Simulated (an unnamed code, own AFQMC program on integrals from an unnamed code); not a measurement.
# CrO+ (quartet): AFQMC on the coupled-cluster ladder, def2-TZVPP

Aim: compute CrO+ (quartet) with auxiliary-field quantum Monte Carlo on the same integrals as coupled cluster, and set the energies side by side.

Computed with the unnamed code, Gaussian basis, and an in-house AFQMC program on its integrals; all values are calculated. Level: def2-TZVPP, frozen cores.

The runs, in order: PBE (unrestricted); r2SCAN (unrestricted); PBE0 (unrestricted); CCSD(T) on UHF; B3LYP (unrestricted); wB97M-V (unrestricted); B2PLYP (unrestricted); CCSDT(Q) on UHF; CCSD(T) on UHF; Phaseless AFQMC, CISD trial on UHF; Phaseless AFQMC, single-determinant trial on UHF; Free-projection AFQMC, CISD trial on UHF.

4 further runs of the same task are left out: 4 that didn't finish.

## 1. What is computed

The geometry is a PBE0/def2-TZVP stationary point (not a proven minimum) of the parent state, kept for this charge and spin.

2 atoms, charge 1, spin multiplicity 4.

Atoms are counted from 1 here; the program's logs count them from 0.

Bond lengths: Cr1–O2 1.510 Å.

Coordinates:

```xyz
2

Cr    0.0000    0.0000    0.0000
O     0.0000    0.0000    1.5100
```

## 2. PBE (unrestricted)

in.yaml

```yaml
crystal:
  periodic: [false, false, false]
  atoms:
    - {symbol: Cr, position_ang: [0.000000, 0.000000, 0.000000]}
    - {symbol: O, position_ang: [0.000000, 0.000000, 1.510000]}
basis:
  gaussian: {orbitals: def2-TZVPP}
total_charge: 1
magnetization: {spin_polarized: true, initial_magnetization: 3}
hamiltonian: {xc: {name: PBE}}
output: {orbitals: {seedname: orbitals}}
```

Run with:

```bash
$ dft run in.yaml --threads 1 --pin off --events-out ev --progress --plain --max-ram 5632MiB --backend cpu
```

The log of the run:

```text
Functional definition: PBE
  name "PBE"
  cite "Perdew, Burke & Ernzerhof, Phys. Rev. Lett. 77, 3865 (1996) doi:10.1103/PhysRevLett.77.3865"
  parent pbe
  parameter kappa = 0.804
  parameter beta = 0.06672455060314922
  exchange = pbe_x(kappa = kappa, mu = beta*pi^2/3)
  correlation = pbe_c(beta = beta)
570 factors; their error is unknown
mean field evaluation 1: about -30429.8701 eV, gradient 8.4e1 eV
mean field evaluation 2: about -30204.1934 eV, gradient 1.9e2 eV
mean field evaluation 4: about -30448.7623 eV, gradient 3.8e1 eV
mean field evaluation 8: about -30452.1404 eV, gradient 5.0e0 eV
mean field evaluation 16: about -30452.2358 eV, gradient 9.9e-2 eV
mean field evaluation 32: about -30452.2256 eV, gradient 1.9e-4 eV
mean field evaluation 64: about -30452.1673 eV, gradient 2.5e-6 eV
mean field evaluation 96: about -30452.1673 eV, gradient 1.6e-3 eV
mean field evaluation 128: about -30450.1784 eV, gradient 2.5e0 eV
mean field -30452.22557925 eV, -1119.0986487777 hartree, gradient 4.1e-6 eV, S^2 3.825409; 15 other end points of the search recorded, 0 dependent functions left out
reference -30452.22561585 eV, -1119.0986501226 hartree; 17, 14 occupied and 78, 81 virtual orbitals, 570 factors
Total energy: -30452.22561585 eV, -1119.0986501226 hartree
```

Wall time 15 s (1 thread of AMD EPYC 7R13 (Zen 3), shared host); peak memory 1.8 GiB.

From the report: ⟨S²⟩ of the determinant 3.825 (pure quartet: 3.75).

## 3. r2SCAN (unrestricted)

in.yaml: that of step 2 with these lines changed.

```diff
@@ -9,3 +9,2 @@
 magnetization: {spin_polarized: true, initial_magnetization: 3}
-hamiltonian: {xc: {name: PBE}}
-output: {orbitals: {seedname: orbitals}}
+hamiltonian: {xc: {name: r2SCAN}}
```

Launched as before.

The log of the run, shortened:

```text
Functional definition: r2SCAN
  name "r2SCAN"
  cite "Furness, Kaplan, Ning, Perdew & Sun, J. Phys. Chem. Lett. 11, 8208 (2020) doi:10.1021/acs.jpclett.0c02405"
  cite "Furness, Kaplan, Ning, Perdew & Sun, J. Phys. Chem. Lett. 11, 9248 (2020) doi:10.1021/acs.jpclett.0c03077"
  parent r2scan
[...]
570 factors; their error is unknown
[...]
mean field -30458.60356924 eV, -1119.3330355866 hartree, gradient 1.1e-6 eV, S^2 3.879718; 9 other end points of the search recorded, 0 dependent functions left out
reference -30458.60358059 eV, -1119.3330360038 hartree; 17, 14 occupied and 78, 81 virtual orbitals, 570 factors
Total energy: -30458.60358059 eV, -1119.3330360038 hartree
```

Wall time 21 s (1 thread of AMD EPYC 7R13 (Zen 3), shared host); peak memory 1.8 GiB.

From the report: ⟨S²⟩ of the determinant 3.880 (pure quartet: 3.75).

## 4. PBE0 (unrestricted)

in.yaml: that of step 3 with these lines changed.

```diff
@@ -9,2 +9,3 @@
 magnetization: {spin_polarized: true, initial_magnetization: 3}
-hamiltonian: {xc: {name: r2SCAN}}
+hamiltonian: {xc: {name: PBE0}}
+output: {orbitals: {seedname: orbitals}}
```

Launched as before.

The log of the run:

```text
Functional definition: PBE0
  name "PBE0"
  cite "Adamo & Barone, J. Chem. Phys. 110, 6158 (1999) doi:10.1063/1.478522"
  cite "Perdew, Burke & Ernzerhof, Phys. Rev. Lett. 77, 3865 (1996) doi:10.1103/PhysRevLett.77.3865"
  parent pbe
  parameter a = 0.25
  parameter kappa = 0.804
  parameter beta = 0.06672455060314922
  exchange = (1 - a)*pbe_x(kappa = kappa, mu = beta*pi^2/3) + a*exact_x
  correlation = pbe_c(beta = beta)
662 factors; their error is unknown
mean field evaluation 1: about -30433.2576 eV, gradient 7.6e1 eV
mean field evaluation 2: about -30253.2738 eV, gradient 1.9e2 eV
mean field evaluation 4: about -30450.9719 eV, gradient 1.5e1 eV
mean field evaluation 8: about -30451.8521 eV, gradient 8.7e-1 eV
mean field evaluation 16: about -30452.0244 eV, gradient 2.5e-3 eV
mean field evaluation 32: about -30451.8519 eV, gradient 5.1e0 eV
mean field -30452.02438419 eV, -1119.0912549956 hartree, gradient 8.0e-6 eV, S^2 3.889479; 1 other end points of the search recorded, 0 dependent functions left out
reference -30452.02441122 eV, -1119.0912559887 hartree; 17, 14 occupied and 78, 81 virtual orbitals, 662 factors
Total energy: -30452.02441122 eV, -1119.0912559887 hartree
```

It took 4.9 s on 1 thread of AMD EPYC 7R13 (Zen 3), shared host; peak memory 1.8 GiB.

From the report: ⟨S²⟩ of the determinant 3.889 (pure quartet: 3.75).

## 5. CCSD(T) on UHF

in.yaml: that of step 4 with these lines changed.

```diff
@@ -9,3 +9,2 @@
 magnetization: {spin_polarized: true, initial_magnetization: 3}
-hamiltonian: {xc: {name: PBE0}}
-output: {orbitals: {seedname: orbitals}}
+correlation: {method: ccsd_t, electrons: outside_noble_gas, hamiltonian_folder: ham}
```

Run with:

```bash
$ dft run in.yaml --threads 1 --pin off --events-out ev --progress --plain --max-ram 16896MiB --backend cuda --devices 0, --max-vram 18GiB
```

The log of the run, shortened:

```text
Functional definition: HF
  name "HF"
  cite "Fock, Z. Phys. 61, 126 (1930) doi:10.1007/BF01340294"
  parent pbe
[...]
666 factors; integrals over basis functions are off by at most 8.6e-4 eV
[...]
mean field -30419.23840127 eV, -1117.8863923465 hartree, gradient 1.2e-6 eV, S^2 4.549325; 30 other end points of the search recorded, 0 dependent functions left out
determinant -30419.23840127 eV, -1117.8863923465 hartree, with singles and doubles -30428.92946135 eV, -1118.2425322354 hartree
determinant -30418.96691295 eV, -1117.8764153344 hartree, with singles and doubles -30428.94270182 eV, -1118.2430188139 hartree
determinant -30418.71143563 eV, -1117.8670267161 hartree, with singles and doubles -30428.68239943 eV, -1118.2334528775 hartree
determinant -30418.46968919 eV, -1117.8581426986 hartree, with singles and doubles -30428.70839009 eV, -1118.2344080166 hartree
[...]
determinant -30418.71143563 eV, -1117.8670267161 hartree, with singles and doubles -30428.86356995 eV, -1118.2401107711 hartree
determinant -30418.46968919 eV, -1117.8581426986 hartree, with singles and doubles -30428.86801751 eV, -1118.2402742160 hartree
10 core orbitals not correlated: weight in the atoms' cores, before any rotation towards them, 0.980 or more for the frozen orbitals, at most 0.016 for the correlated occupied ones
reference -30419.23840127 eV, -1117.8863923465 hartree; 7, 4 occupied and 78, 81 virtual orbitals, 666 factors
second order -8.41602500 eV of doubles, -0.00000000 eV of singles
cycle   1  -9.87820288 eV  change    5.1e-6 eV  update   4.5e-6
cycle   2  -9.87820162 eV  change    1.3e-6 eV  update   3.2e-6
perturbative correction -0.63001137 eV, -0.0231524909 hartree
WARN: the results are in doubt because among natural orbitals full CI differs from the method by -0.121 eV
Total energy: -30429.74661427 eV, -1118.2725620513 hartree
In doubt: among natural orbitals full CI differs from the method by -0.121 eV
```

Run time: 43 s. Hardware: 1 × NVIDIA H100 80GB HBM3 with 1 thread of AMD EPYC 7R13 (Zen 3), shared host; peak host memory 1.8 GiB.

From the report: ⟨S²⟩ of the determinant 4.549 (pure quartet: 3.75); correlation -10.5082 eV; T1 0.115; largest double amplitude 0.08. The determinant is far from a pure spin state, so its energy mixes those of several spin states (harmless only where they are near-degenerate, as at dissociation). The program marks this result as in doubt; its last lines say why.

This run also writes the integrals to the folder ham.

## 6. B3LYP (unrestricted)

in.yaml: that of step 5 with these lines changed.

```diff
@@ -9,2 +9,2 @@
 magnetization: {spin_polarized: true, initial_magnetization: 3}
-correlation: {method: ccsd_t, electrons: outside_noble_gas, hamiltonian_folder: ham}
+hamiltonian: {xc: {name: B3LYP}}
```

Run with:

```bash
$ dft run in.yaml --threads 1 --pin off --events-out ev --progress --plain --max-ram 5632MiB --backend cpu
```

The log of the run, shortened:

```text
Functional definition: B3LYP
  name "B3LYP"
  cite "Stephens, Devlin, Chabalowski & Frisch, J. Phys. Chem. 98, 11623 (1994) doi:10.1021/j100096a001"
  cite "Becke, Phys. Rev. A 38, 3098 (1988) doi:10.1103/PhysRevA.38.3098"
  cite "Lee, Yang & Parr, Phys. Rev. B 37, 785 (1988) doi:10.1103/PhysRevB.37.785"
  cite "Vosko, Wilk & Nusair, Can. J. Phys. 58, 1200 (1980) doi:10.1139/p80-159"
[...]
646 factors; their error is unknown
[...]
mean field -30460.51830694 eV, -1119.4034008992 hartree, gradient 4.5e-6 eV, S^2 3.844154; 1 other end points of the search recorded, 0 dependent functions left out
reference -30460.51848550 eV, -1119.4034074612 hartree; 17, 14 occupied and 78, 81 virtual orbitals, 646 factors
Total energy: -30460.51848550 eV, -1119.4034074612 hartree
```

Wall time 5 s (1 thread of AMD EPYC 7R13 (Zen 3), shared host); peak memory 1.8 GiB.

From the report: ⟨S²⟩ of the determinant 3.844 (pure quartet: 3.75).

## 7. wB97M-V (unrestricted)

in.yaml: that of step 6 with these lines changed.

```diff
@@ -9,2 +9,3 @@
 magnetization: {spin_polarized: true, initial_magnetization: 3}
-hamiltonian: {xc: {name: B3LYP}}
+hamiltonian: {xc: {name: wB97M-V}}
+output: {orbitals: {seedname: orbitals}}
```

Launched as before.

The log of the run, shortened:

```text
Functional definition: wB97M-V
  name "wB97M-V"
  cite "Mardirossian & Head-Gordon, J. Chem. Phys. 144, 214110 (2016) doi:10.1063/1.4952647"
  cite "Becke, J. Chem. Phys. 107, 8554 (1997) doi:10.1063/1.475007"
  cite "Vydrov & Van Voorhis, J. Chem. Phys. 133, 244103 (2010) doi:10.1063/1.3521275"
  # Of w^i u^j: cxij and so on, Table III.
[...]
  gx(w, u) = 1 - cx + cx01*u + cx10*w
  gss(w, u) = css00 + css04*u^4 + css10*w + css20*w^2 + css43*w^4*u^3
  gos(w, u) = cos00 + cos10*w + (cos20 + cos21*u)*w^2 + (cos60 + cos61*u)*w^6
[...]
      + integral(e_c_pw_mod_opposite_spin*gos(b97_w_opposite, b97_u_opposite)) + vv10(b, c)
611 factors; their error is unknown
100 factors; integrals over basis functions are off by at most 1.7e-4 eV
[...]
mean field -30457.49840805 eV, -1119.2924216620 hartree, gradient 1.2e-5 eV, S^2 3.866360; 1 other end points of the search recorded, 0 dependent functions left out
reference -30457.49844827 eV, -1119.2924231400 hartree; 17, 14 occupied and 78, 81 virtual orbitals, 611 factors
Total energy: -30457.49844827 eV, -1119.2924231400 hartree
```

Wall time 20 s (1 thread of AMD EPYC 7R13 (Zen 3), shared host); peak memory 1.8 GiB.

From the report: ⟨S²⟩ of the determinant 3.866 (pure quartet: 3.75).

## 8. B2PLYP (unrestricted)

in.yaml: that of step 7 with these lines changed.

```diff
@@ -9,3 +9,3 @@
 magnetization: {spin_polarized: true, initial_magnetization: 3}
-hamiltonian: {xc: {name: wB97M-V}}
-output: {orbitals: {seedname: orbitals}}
+hamiltonian: {xc: {name: B2PLYP}}
+correlation: {electrons: outside_noble_gas}
```

Launched as before.

The log of the run, shortened:

```text
Functional definition: B2PLYP
  name "B2PLYP"
  cite "Grimme, J. Chem. Phys. 124, 034108 (2006) doi:10.1063/1.2148954"
  cite "Becke, Phys. Rev. A 38, 3098 (1988) doi:10.1103/PhysRevA.38.3098"
  cite "Lee, Yang & Parr, Phys. Rev. B 37, 785 (1988) doi:10.1103/PhysRevB.37.785"
[...]
666 factors; integrals over basis functions are off by at most 8.6e-4 eV
[...]
mean field -30447.66676828 eV, -1118.9311155646 hartree, gradient 4.3e-6 eV, S^2 4.120838; 7 other end points of the search recorded, 0 dependent functions left out
10 core orbitals not correlated: weight in the atoms' cores, before any rotation towards them, 0.988 or more for the frozen orbitals, at most 0.010 for the correlated occupied ones
reference -30447.66687829 eV, -1118.9311196074 hartree; 7, 4 occupied and 78, 81 virtual orbitals, 666 factors
second order -14.24980360 eV of doubles, -0.00000000 eV of singles
Total energy: -30451.51432526 eV, -1119.0725106757 hartree
```

Wall time 13 s (1 thread of AMD EPYC 7R13 (Zen 3), shared host); peak memory 1.8 GiB.

From the report: ⟨S²⟩ of the determinant 4.121 (pure quartet: 3.75).

## 9. CCSDT(Q) on UHF

in.yaml: that of step 8 with these lines changed.

```diff
@@ -9,3 +9,2 @@
 magnetization: {spin_polarized: true, initial_magnetization: 3}
-hamiltonian: {xc: {name: B2PLYP}}
-correlation: {electrons: outside_noble_gas}
+correlation: {method: ccsdt_q, electrons: outside_noble_gas}
```

Run with:

```bash
$ dft run in.yaml --threads 1 --pin off --events-out ev --progress --plain --max-ram 16896MiB --backend cuda --devices 0, --max-vram 18GiB
```

The log of the run, shortened:

```text
Functional definition: HF
  name "HF"
  cite "Fock, Z. Phys. 61, 126 (1930) doi:10.1007/BF01340294"
  parent pbe
[...]
1204 factors; integrals over basis functions are off by at most 2.0e-7 eV
[...]
mean field -30419.23841414 eV, -1117.8863928191 hartree, gradient 2.4e-6 eV, S^2 4.549325; 31 other end points of the search recorded, 0 dependent functions left out
determinant -30419.23841414 eV, -1117.8863928191 hartree, with singles and doubles -30428.92629830 eV, -1118.2424159954 hartree
determinant -30418.96692901 eV, -1117.8764159247 hartree, with singles and doubles -30428.94110850 eV, -1118.2429602602 hartree
determinant -30418.71144661 eV, -1117.8670271199 hartree, with singles and doubles -30428.67568189 eV, -1118.2332060122 hartree
determinant -30418.46969988 eV, -1117.8581430911 hartree, with singles and doubles -30428.70990108 eV, -1118.2344635445 hartree
[...]
determinant -30418.96692901 eV, -1117.8764159247 hartree, with singles and doubles -30429.10160146 eV, -1118.2488582677 hartree
determinant -30418.71144661 eV, -1117.8670271199 hartree, with singles and doubles -30428.86357844 eV, -1118.2401110832 hartree
determinant -30418.46969988 eV, -1117.8581430911 hartree, with singles and doubles -30428.86802473 eV, -1118.2402744812 hartree
10 core orbitals not correlated: weight in the atoms' cores, before any rotation towards them, 0.980 or more for the frozen orbitals, at most 0.016 for the correlated occupied ones
reference -30419.23841414 eV, -1117.8863928191 hartree; 7, 4 occupied and 78, 81 virtual orbitals, 1204 factors
second order -8.41603020 eV of doubles, -0.00000000 eV of singles
cycle   1  -8.37887943 eV  change    3.7e-2 eV  update   1.5e-1
[...]
cycle  40  -10.65217682 eV  change   -1.1e-7 eV  update   7.0e-8
perturbative correction -0.13870395 eV, -0.0050972760 hartree
Total energy: -30430.02929490 eV, -1118.2829503729 hartree
```

Wall time 69 s (1 × NVIDIA H100 80GB HBM3 with 1 thread of AMD EPYC 7R13 (Zen 3), shared host); peak host memory 1.8 GiB.

From the report: ⟨S²⟩ of the determinant 4.549 (pure quartet: 3.75); correlation -10.7909 eV; T1 0.132; largest double amplitude 0.11. The determinant is far from a pure spin state, so its energy mixes those of several spin states (harmless only where they are near-degenerate, as at dissociation).

(Part 1 of 2 ends here.)
